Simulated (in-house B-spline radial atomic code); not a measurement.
# Fm⁴⁶⁺: ionisation energy by several methods

Aim: the ionisation energy of Fm⁴⁶⁺ by several methods, each as the difference of two self-consistent energies (Fm⁴⁶⁺ and the next ion, [Kr] 4d10 4f7).

Method: Dirac-Coulomb, several functionals; spherical all-electron atom at the radial basis limit. Code: in-house B-spline radial atomic code version 1.

## Step 1: The system

| Item | Value |
| --- | --- |
| element | fermium (Z = 100) |
| charge | +46 |
| electrons | 54 |
| configuration | [Kr] 4d10 4f8 |
| nucleus | Fermi, rms radius 5.885 fm |

Outer shells as boxes (Hund's rule):

[Kr] 4d10 4f8
```
[Kr] core
4d [↑↓][↑↓][↑↓][↑↓][↑↓]
4f [↑↓][↑ ][↑ ][↑ ][↑ ][↑ ][↑ ]
```

The boxes only draw the filling; these runs are spin-restricted and spherical.

## Step 2: LDA (VWN5)

The run's settings:

```ini
Z = 100
electrons = 54.0
configuration = [Kr] 4d10 4f8
hamiltonian = dirac
method = lda,vwn
spin_polarised = False
nucleus = fermi
rms_radius = 5.885171946257791
mass_number = 257
atomic_mass = 257.095105419
speed_of_light = 137.035999084
```

Main fields of the result record, rounded:

```text
{
  "status": "converged",
  "scf [iteration, energy, orbital gradient]": [
    [1, -33405.1667365, 6.54],
    [2, -33543.6400608, 2.11],
    [3, -33557.7679751, 0.708],
    [4, -33559.4949767, 0.247],
    [5, -33559.6933022, 0.0795],
    [6, -33559.71859, 0.00224],
    [7, -33559.7186028, 9.51e-06],
    [8, -33559.7186028, 8.45e-08]
  ],
  "energy [hartree]": {"total": -33559.7186028, "kinetic": 43487.9519678, "nuclear": -84707.2733751, "coulomb": 8121.19166379, "xc": -461.588859232},
  "breit [hartree]": {"gaunt": 56.23983, "retardation": -5.819353, "frequency_dependence": -1.485505},
  "qed [hartree]": {"self_energy": 49.09412, "uehling": -14.05162, "wichmann_kroll": 0.8160475},
  "recoil [hartree]": 0.03959696,
  "total_with_corrections [hartree]": -33474.8854885,
  "orbitals [hartree, bohr; first row names the columns]": [
    ["name", "occ", "eps", "<r>", "<r^2>", "<1/r>", "r_max", "density_at_nucleus", "small_component", "breit_shift", "self_energy", "hyperfine_A/g_I (MHz)"],
    ["1s1/2", 2.0, -5292.515, 0.012015, 0.00020542, 143.29, 0.0069277, 4072200.0, 0.15493, 25.188, 18.228, 691040000.0],
    ["2s1/2", 2.0, -1079.3854, 0.049495, 0.0029786, 37.004, 0.042561, 757850.0, 0.037202, 3.5869, 3.2235, 118070000.0],
    ["2p1/2", 2.0, -1048.2279, 0.039503, 0.0020043, 37.091, 0.029515, 108600.0, 0.037505, 5.7294, 0.60435, 41535000.0],
    ["2p3/2", 4.0, -833.44159, 0.050874, 0.0031577, 25.123, 0.039549, "-", 0.030504, 3.3808, 0.4214, 2127600.0],
    ["3s1/2", 2.0, -331.55468, 0.12903, 0.019221, 13.371, 0.12058, 185100.0, 0.013015, 0.87893, 0.77394, 28447000.0],
    ["3p1/2", 2.0, -317.01779, 0.12041, 0.017057, 13.306, 0.11084, 29942.0, 0.01301, 1.3193, 0.1762, 10384000.0],
    ["3p3/2", 4.0, -266.01203, 0.1404, 0.022934, 10.129, 0.13042, "-", 0.010965, 0.79754, 0.12359, 533310.0],
    ["3d3/2", 4.0, -243.15205, 0.12039, 0.016989, 10.025, 0.099494, "-", 0.010841, 0.70816, 0.0016349, 283670.0],
    ["3d5/2", 6.0, -233.311, 0.12613, 0.018518, 9.4454, 0.10455, "-", 0.010361, 0.54789, 0.022055, 103470.0],
    ["4s1/2", 2.0, -135.3528, 0.27083, 0.082896, 5.9511, 0.26309, 55863.0, 0.005226, 0.27076, 0.23194, 8555400.0],
    ["4p1/2", 2.0, -128.60189, 0.26652, 0.080939, 5.8633, 0.25753, 9140.9, 0.0051458, 0.38972, 0.051726, 3099300.0],
    ["4p3/2", 4.0, -113.46964, 0.3003, 0.10229, 4.7763, 0.29191, "-", 0.0044079, 0.23034, 0.036911, 161690.0],
    ["4d3/2", 4.0, -102.8783, 0.28997, 0.096524, 4.6355, 0.27649, "-", 0.0042207, 0.19218, 0.0013664, 82222.0],
    ["4d5/2", 6.0, -100.05247, 0.29908, 0.10245, 4.4338, 0.28564, "-", 0.0040545, 0.14675, 0.0070282, 30061.0],
    ["4f5/2", 3.4286, -86.645392, 0.27373, 0.085477, 4.2394, 0.23253, "-", 0.0037387, 0.10278, -0.001434, 16506.0],
    ["4f7/2", 4.5714, -85.795705, 0.2778, 0.087869, 4.1649, 0.23624, "-", 0.0036715, 0.07829, 0.0012078, 8736.4]
  ],
  "sum_r [bohr^k]": {"-1": 847.3678, "1": 10.14297, "2": 2.798701},
  "density_at_nucleus [bohr^-3]": 10437400.0,
  "ionisation_energy [hartree]": 87.6480814,
  "ionisation_energy_with_corrections [hartree]": 87.6253185
}
```

Run time: 1.6 s. Hardware: 1 thread, shared host.

The run also solves the next ion with the same method; the record keeps the difference, ionisation_energy.

## Step 3: BP86

The settings differ from step 2 so:

```diff
@@ -4,3 +4,3 @@
 hamiltonian = dirac
-method = lda,vwn
+method = b88,p86
 spin_polarised = False
```

From the record:

```text
{
  "status": "converged",
  "scf [iteration, energy, orbital gradient]": [
    [1, -33425.7314215, 6.45],
    [2, -33564.7242606, 2.05],
    [3, -33578.4907356, 0.692],
    [4, -33580.188891, 0.24],
    [5, -33580.3872198, 0.0784],
    [6, -33580.4117501, 0.00213],
    [7, -33580.4117623, 7.5e-06],
    [8, -33580.4117623, 1.49e-07]
  ],
  "energy [hartree]": {"total": -33580.4117623, "kinetic": 43532.8333914, "nuclear": -84753.8895635, "coulomb": 8123.10614948, "xc": -482.461739713},
  "breit [hartree]": {"gaunt": 56.29367, "retardation": -5.822381, "frequency_dependence": -1.487463},
  "qed [hartree]": {"self_energy": 49.19168, "uehling": -14.08675, "wichmann_kroll": 0.8175909},
  "recoil [hartree]": 0.03962749,
  "total_with_corrections [hartree]": -33495.4657858,
  "orbitals [hartree, bohr; first row names the columns]": [
    ["name", "occ", "eps", "<r>"],
    ["1s1/2", 2.0, -5296.7301, 0.012007],
    ["2s1/2", 2.0, -1080.123, 0.049464],
    ["2p1/2", 2.0, -1048.7121, 0.039485],
    ["2p3/2", 4.0, -833.63758, 0.050862],
    ["3s1/2", 2.0, -331.76665, 0.12894],
    ["3p1/2", 2.0, -317.14551, 0.12035],
    ["3p3/2", 4.0, -266.06541, 0.14034],
    ["3d3/2", 4.0, -243.16892, 0.12036],
    ["3d5/2", 6.0, -233.3232, 0.1261],
    ["4s1/2", 2.0, -135.45963, 0.27073],
    ["4p1/2", 2.0, -128.66362, 0.26651],
    ["4p3/2", 4.0, -113.54025, 0.3001],
    ["4d3/2", 4.0, -102.90796, 0.28991],
    ["4d5/2", 6.0, -100.08504, 0.29897],
    ["4f5/2", 3.4286, -86.642803, 0.27375],
    ["4f7/2", 4.5714, -85.793859, 0.27781]
  ],
  "sum_r [bohr^k]": {"-1": 847.8353, "1": 10.1402, "2": 2.796754},
  "ionisation_energy [hartree]": 87.6456478,
  "ionisation_energy_with_corrections [hartree]": 87.6228768
}
```

It took 1.6 s on 1 thread, shared host.

## Step 4: All methods side by side

| method | rung | total energy (hartree) | ΔSCF (eV) | with Breit, QED, recoil (eV) | −ε highest (eV) | corrected ΔSCF less tabulated (eV) |
| --- | --- | --- | --- | --- | --- | --- |
| LDA (VWN5) | LDA | -33559.7186 | 2385.03 | 2384.41 | 2334.62 (4f7/2) | +84.41 |
| BP86 | GGA | -33580.4118 | 2384.96 | 2384.34 | 2334.57 (4f7/2) | +84.34 |

The tabulated ionisation energy is 2300 ± 120 eV (tabulated theoretical; NIST Atomic Spectra Database). BP86 comes nearest (+84.34 eV) and LDA (VWN5) is farthest (+84.41 eV, 3.7 %). The table's own uncertainty is as large as these misses, so the order means little. All methods miss on the same side by much the same amount, which points to something that they share. Open shells are averaged (over orientations, and over spins where the run is restricted), while tables refer to the lowest levels.

Members of this set that are not shown: 2 used exact exchange with fractional occupations of an open shell, which is unsound here.

What each method cost (CPU seconds, one thread, shared host; runs marked * also made radial tables):

| method | CPU time | miss (eV) |
| --- | --- | --- |
| LDA (VWN5) | 1.6 s | +84.41 |
| BP86 | 1.6 s | +84.34 |
